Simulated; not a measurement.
# SnSe: a one-atom displacement scan, part 2 of 2

The task, for SnSe: measure how stiffly atom 1 (Sn) is held.

DFT PBE, scalar-relativistic, plane waves, PAW. The steps go on from the part before.

## (5) At x = 0.400 Å

The COD entry's cell or inner coordinates are ideal or old and differ from later refinements, so a difference from it is no clean test against experiment.

The input, input.yaml:

```yaml
crystal:
  lattice:
    - [11.7941653613, 0.0, 0.0]
    - [0.0, 4.207005408, 0.0]
    - [0.0, 0.0, 4.5671013721]
  atoms:
    - { symbol: Sn, position: [0.154997114, 0.25, 0.1031373533] }
    - { symbol: Sn, position: [0.8785230152, 0.75, 0.8835354586] }
    - { symbol: Sn, position: [0.3785230152, 0.75, 0.6164645414] }
    - { symbol: Sn, position: [0.6214769848, 0.25, 0.3835354586] }
    - { symbol: Se, position: [0.8548816258, 0.25, 0.4763342523] }
    - { symbol: Se, position: [0.1451183742, 0.75, 0.5236657477] }
    - { symbol: Se, position: [0.6451183742, 0.75, 0.9763342523] }
    - { symbol: Se, position: [0.3548816258, 0.25, 0.0236657477] }
basis:
  ecutwfc: 420
kpoints:
  mp_grid: { grid: [4, 6, 6] }
hamiltonian:
  xc: pbe
scf:
  occupations: { method: gaussian, width: 0.05 }
output:
  forces: true
  stress: true
  eigenvalues: true
  write_density: true
  write_potential: true
  elf: true
  volumetric_format: npy
```

Launch:

```sh
> dft run input.yaml --threads 2 --pin off --max-ram 5120MiB --backend cpu --events-out ev --progress --plain --runs-dir out
```

Output (excerpt; [...] marks lines left out):

```text
[...]
SCF converged after 7 iterations
Free energy (F): -45976.105684 eV
[...]
E sigma→0 (E₀):  -45976.105684 eV
Fermi energy:    8.545509 eV
[...]
--- Forces (eV/Å), atoms counted from 1 ---
  atom   1  Sn    -3.71201326     0.00000000     0.29794709
  atom   2  Sn     0.14339002     0.00000000     0.05079979
  atom   3  Sn    -0.02580909     0.00000000    -0.15961484
  atom   4  Sn     0.25184001     0.00000000     0.03387566
  atom   5  Se    -0.17515160     0.00000000    -0.06338588
  atom   6  Se     0.33417717     0.00000000     0.01420395
  atom   7  Se    -0.16018313     0.00000000     0.02705548
  atom   8  Se     3.34375580     0.00000000    -0.20088316
[...]
--- Stress (GPa, compression-positive) ---
        5.358329       0.000000      -0.592847
        0.000000       0.615645       0.000000
       -0.592847       0.000000       0.533508
  P = ⅓ Tr σ = 2.1692 GPa (21.692 kbar)
--- Band table (eV; the first three rows and the last of 56) ---
[...]
```

Run time: 66 s. Hardware: 2 threads of Arm Neoverse V1, shared host; peak memory 0.88 GiB.

Density in a lattice plane of the grid's cell (edges 11.79 and 4.57 Å, at 0.250 of the third edge), which holds Sn and Se.

Ten even steps from '0' (0.02 e/Å³) to '9' (22.88 e/Å³):
```
000000000000000000000000
000000000000000000000000
000000000000000000000000
000000000000000100008900
000000000000002610002200
000000000000000100000000
000351002200000000000000
000120009900000000000000
```
Columns run along the first of these edges and rows up along the second, over one cell in 24 and 8 even steps from the bottom left corner. Atoms in the plane (fractional): Sn at (0.15, 0.10), Sn at (0.62, 0.38), Se at (0.85, 0.48), Se at (0.35, 0.02).

ELF in the same plane.

Values, 6 rows by 12 columns:
```
0.04 0.57 0.36 0.36 0.75 0.69 0.05 0.04 0.04 0.05 0.31 0.16
0.06 0.04 0.06 0.05 0.29 0.14 0.13 0.50 0.29 0.43 0.75 0.69
0.18 0.05 0.10 0.04 0.04 0.05 0.52 0.28 0.27 0.69 0.28 0.80
0.08 0.32 0.26 0.18 0.52 0.32 0.37 0.11 0.14 0.56 0.76 0.84
0.12 0.42 0.01 0.38 0.75 0.84 0.13 0.30 0.24 0.15 0.55 0.39
0.22 0.46 0.08 0.52 0.26 0.80 0.17 0.08 0.09 0.03 0.04 0.04
```
Columns run along the first of these edges and rows up along the second, over one cell in 12 and 6 even steps from the bottom left corner. Atoms in the plane (fractional): Sn at (0.15, 0.10), Sn at (0.62, 0.38), Se at (0.85, 0.48), Se at (0.35, 0.02).

Both are smooth fields of the valence electrons: close to the nuclei they are not physical.

The highest ELF values outside the cores: 0.85 beside Se, off the lines to its neighbours, 0.9 Å from Se; 0.81 in the shell around Se, 0.8 Å from Se; 0.70 beside Sn, off the lines to its neighbours, 1.5 Å from Sn.

## (6) x = -0.200 Å

input.yaml, as its differences from that of step 5:

```diff
@@ -6,3 +6,3 @@
   atoms:
-    - { symbol: Sn, position: [0.154997114, 0.25, 0.1031373533] }
+    - { symbol: Sn, position: [0.1047169202, 0.25, 0.1231281354] }
     - { symbol: Sn, position: [0.8785230152, 0.75, 0.8835354586] }
@@ -26,5 +26 @@
   eigenvalues: true
-  write_density: true
-  write_potential: true
-  elf: true
-  volumetric_format: npy
```

Launch:

```sh
> dft run input.yaml --threads 2 --pin off --max-ram 5120MiB --backend cpu --events-out ev --progress --plain --runs-dir out
```

Output (excerpt; [...] marks lines left out):

```text
Warning: RAYON_NUM_THREADS=2 ignored (pool sized by the plan → 2); use --threads N
[...]
[... 4 set-up lines as earlier in the session ...]
[...]
Crystal: 8 atoms, lattice volume = 226.611 Å³
Basis set: ecut = 420 eV, 4399 PW (Γ), exchange–correlation on 160×60×64 points (8 copies of the dense FFT grid, shifted against one another)
Bands: 72, of which v1, the nominal top of the filled ones, is band 60 counted from 1 (59 counted from 0)
[... 2 set-up lines as earlier in the session ...]
k-points: 56 of 144 (time reversal used)
[...]
SCF iter   7: F=-45976.611854 eV  HF=-45976.611854 eV  |F-HF|=1.28e-9  |Δ(HF+E_count)|=   1.14e-7  Δρ=1.85e-6  dr2=8.09e-9  ethr=8.33e-11  ⟨swp⟩=4.1  Hψ=13337  notcnv=0
[...]
SCF converged after 7 iterations
Free energy (F): -45976.611854 eV
[...]
E sigma→0 (E₀):  -45976.611854 eV
Fermi energy:    8.429663 eV
[...]
--- Forces (eV/Å), atoms counted from 1 ---
  atom   1  Sn     0.59292713     0.00000000     0.08761877
  atom   2  Sn    -0.08028356     0.00000000    -0.03075549
  atom   3  Sn     0.00357249     0.00000000     0.07002028
  atom   4  Sn    -0.17764114     0.00000000    -0.02810255
  atom   5  Se     0.10450704     0.00000000     0.03696434
  atom   6  Se    -0.16043827     0.00000000    -0.05121870
  atom   7  Se     0.08711274     0.00000000    -0.02294469
  atom   8  Se    -0.36975003     0.00000000    -0.06157519
[...]
--- Stress (GPa, compression-positive) ---
       -0.722793       0.000000      -0.003865
        0.000000      -0.335000       0.000000
       -0.003866       0.000000      -0.291515
  P = ⅓ Tr σ = -0.4498 GPa (-4.498 kbar)
--- Band table (eV; the first three rows and the last of 56) ---
[...]
```

It took 49 s on 2 threads of Arm Neoverse V1, shared host; peak memory 0.89 GiB.

## (7) At x = 0.600 Å

input.yaml, as its differences from that of step 6:

```diff
@@ -6,3 +6,3 @@
   atoms:
-    - { symbol: Sn, position: [0.1047169202, 0.25, 0.1231281354] }
+    - { symbol: Sn, position: [0.1717571786, 0.25, 0.0964737593] }
     - { symbol: Sn, position: [0.8785230152, 0.75, 0.8835354586] }
```

Launch:

```sh
> dft run input.yaml --threads 2 --pin off --max-ram 5120MiB --backend cpu --events-out ev --progress --plain --runs-dir out
```

Output (excerpt; [...] marks lines left out):

```text
[...]
SCF converged after 8 iterations
Free energy (F): -45974.920604 eV
[...]
E sigma→0 (E₀):  -45974.920604 eV
Fermi energy:    8.585376 eV
[...]
--- Forces (eV/Å), atoms counted from 1 ---
  atom   1  Sn    -8.65178626     0.00000000     0.97094582
  atom   2  Sn     0.20625220     0.00000000     0.07032589
  atom   3  Sn    -0.04029046     0.00000000    -0.27357418
  atom   4  Sn     0.32158532     0.00000000     0.03966194
  atom   5  Se    -0.23223211     0.00000000    -0.08664359
  atom   6  Se     0.54800089     0.00000000     0.00001907
  atom   7  Se    -0.22238223     0.00000000     0.03223812
  atom   8  Se     8.07084785     0.00000000    -0.75296920
[...]
--- Stress (GPa, compression-positive) ---
       11.870164       0.000000      -1.569595
        0.000000       0.904196       0.000000
       -1.569594       0.000000       0.864529
  P = ⅓ Tr σ = 4.5463 GPa (45.463 kbar)
--- Band table (eV; the first three rows and the last of 56) ---
[...]
```

Wall time 49 s (2 threads of Arm Neoverse V1, shared host); peak memory 0.9 GiB.

## (8) At x = -0.400 Å

input.yaml, as its differences from that of step 7:

```diff
@@ -6,3 +6,3 @@
   atoms:
-    - { symbol: Sn, position: [0.1717571786, 0.25, 0.0964737593] }
+    - { symbol: Sn, position: [0.0879568556, 0.25, 0.1297917295] }
     - { symbol: Sn, position: [0.8785230152, 0.75, 0.8835354586] }
```

Launch:

```sh
> dft run input.yaml --threads 2 --pin off --max-ram 5120MiB --backend cpu --events-out ev --progress --plain --runs-dir out
```

Output (excerpt; [...] marks lines left out):

```text
[...]
SCF converged after 7 iterations
Free energy (F): -45976.463924 eV
[...]
E sigma→0 (E₀):  -45976.463924 eV
Entropy (-TS):   -0.000000 eV (-0.000 meV/atom)
Fermi energy:    8.443145 eV
[...]
--- Forces (eV/Å), atoms counted from 1 ---
  atom   1  Sn     0.93535899     0.00000000     0.24394351
  atom   2  Sn    -0.17449861     0.00000000    -0.07011633
  atom   3  Sn     0.00547200     0.00000000     0.13797760
  atom   4  Sn    -0.38347881     0.00000000    -0.06559615
  atom   5  Se     0.18579705     0.00000000     0.08765245
  atom   6  Se    -0.35770675     0.00000000    -0.13987354
  atom   7  Se     0.17237610     0.00000000    -0.04728160
  atom   8  Se    -0.38331010     0.00000000    -0.14669483
[...]
--- Stress (GPa, compression-positive) ---
       -0.742045       0.000000      -0.110201
        0.000000      -0.639292       0.000000
       -0.110201       0.000000      -0.570903
  P = ⅓ Tr σ = -0.6507 GPa (-6.507 kbar)
--- Band table (eV; the first three rows and the last of 56) ---
[...]
```

It took 41 s on 2 threads of Arm Neoverse V1, shared host; peak memory 0.88 GiB.

## (9) At x = 0.200 Å

input.yaml, as its differences from that of step 8:

```diff
@@ -6,3 +6,3 @@
   atoms:
-    - { symbol: Sn, position: [0.0879568556, 0.25, 0.1297917295] }
+    - { symbol: Sn, position: [0.1382370494, 0.25, 0.1098009474] }
     - { symbol: Sn, position: [0.8785230152, 0.75, 0.8835354586] }
```

Launch:

```sh
> dft run input.yaml --threads 2 --pin off --max-ram 5120MiB --backend cpu --events-out ev --progress --plain --runs-dir out
```

Output (excerpt; [...] marks lines left out):

```text
Warning: RAYON_NUM_THREADS=2 ignored (pool sized by the plan → 2); use --threads N
[...]
[... 4 set-up lines as earlier in the session ...]
[...]
Crystal: 8 atoms, lattice volume = 226.611 Å³
Basis set: ecut = 420 eV, 4399 PW (Γ), exchange–correlation on 160×60×64 points (8 copies of the dense FFT grid, shifted against one another)
Bands: 72, of which v1, the nominal top of the filled ones, is band 60 counted from 1 (59 counted from 0)
[... 2 set-up lines as earlier in the session ...]
k-points: 56 of 144 (time reversal used)
[...]
SCF iter   7: F=-45976.569447 eV  HF=-45976.569447 eV  |F-HF|=6.33e-10  |Δ(HF+E_count)|=   1.38e-7  Δρ=1.87e-6  dr2=9.97e-9  ethr=8.33e-11  ⟨swp⟩=8.5  Hψ=15497  notcnv=0
[...]
SCF converged after 7 iterations
Free energy (F): -45976.569447 eV
[...]
E sigma→0 (E₀):  -45976.569447 eV
Fermi energy:    8.512037 eV
[...]
--- Forces (eV/Å), atoms counted from 1 ---
  atom   1  Sn    -1.22277643     0.00000000     0.03811271
  atom   2  Sn     0.07402998     0.00000000     0.02707919
  atom   3  Sn    -0.00850714     0.00000000    -0.07402611
  atom   4  Sn     0.14315918     0.00000000     0.02079705
  atom   5  Se    -0.09713932     0.00000000    -0.03426048
  atom   6  Se     0.15436748     0.00000000     0.01913419
  atom   7  Se    -0.08399730     0.00000000     0.01583144
  atom   8  Se     1.04086501     0.00000000    -0.01267468
[...]
--- Stress (GPa, compression-positive) ---
        1.810785       0.000000      -0.151450
        0.000000       0.320746       0.000000
       -0.151450       0.000000       0.269178
  P = ⅓ Tr σ = 0.8002 GPa (8.002 kbar)
--- Band table (eV; the first three rows and the last of 56) ---
[...]
```

It took 44 s on 2 threads of Arm Neoverse V1, shared host; peak memory 0.9 GiB.

## (10) Results of the scan

All points in order; energies are free energies above the reference cell:

```tsv
x (Å)	ΔE (meV/cell)	force on the moved atoms (eV/Å)	pressure (GPa)	gap on the mesh (eV)
-0.600	419.0	1.197	-0.6	0.07
-0.400	212.1	0.887	-0.7	0.32
-0.200	64.2	0.573	-0.4	0.55
0.000	0.0	-0.001	0.0	0.64
0.200	106.6	-1.214	0.8	0.65
0.400	570.3	-3.714	2.2	0.58
0.600	1755.4	-8.699	4.5	0.41
```

## (11) What came out

The summary covers parts 1 to 2.

| quantity | value |
| --- | --- |
| force constant along x, over ±0.200 Å | 4.47 eV/Å² |

**Reading.** Near the site the force constant is 4.47 eV/Å²; for the mass of Sn against a rigid frame that is a vibration of about 101 cm⁻¹. The step of 0.20 Å is wide, so anharmonic terms mix in. No sampled point lies below the undisturbed cell. The well is lopsided: x = 0.600 Å costs 1755 meV against 419 meV on the other side, and the dearer side brings atoms closer together. The gap on the mesh stays between 0.07 and 0.65 eV. Layers here are held mostly by dispersion, which this level lacks, so their spacing and the stiffness across them are unreliable there.

Spin-orbit coupling is left out, though the cell holds Sn; it can move the gap.
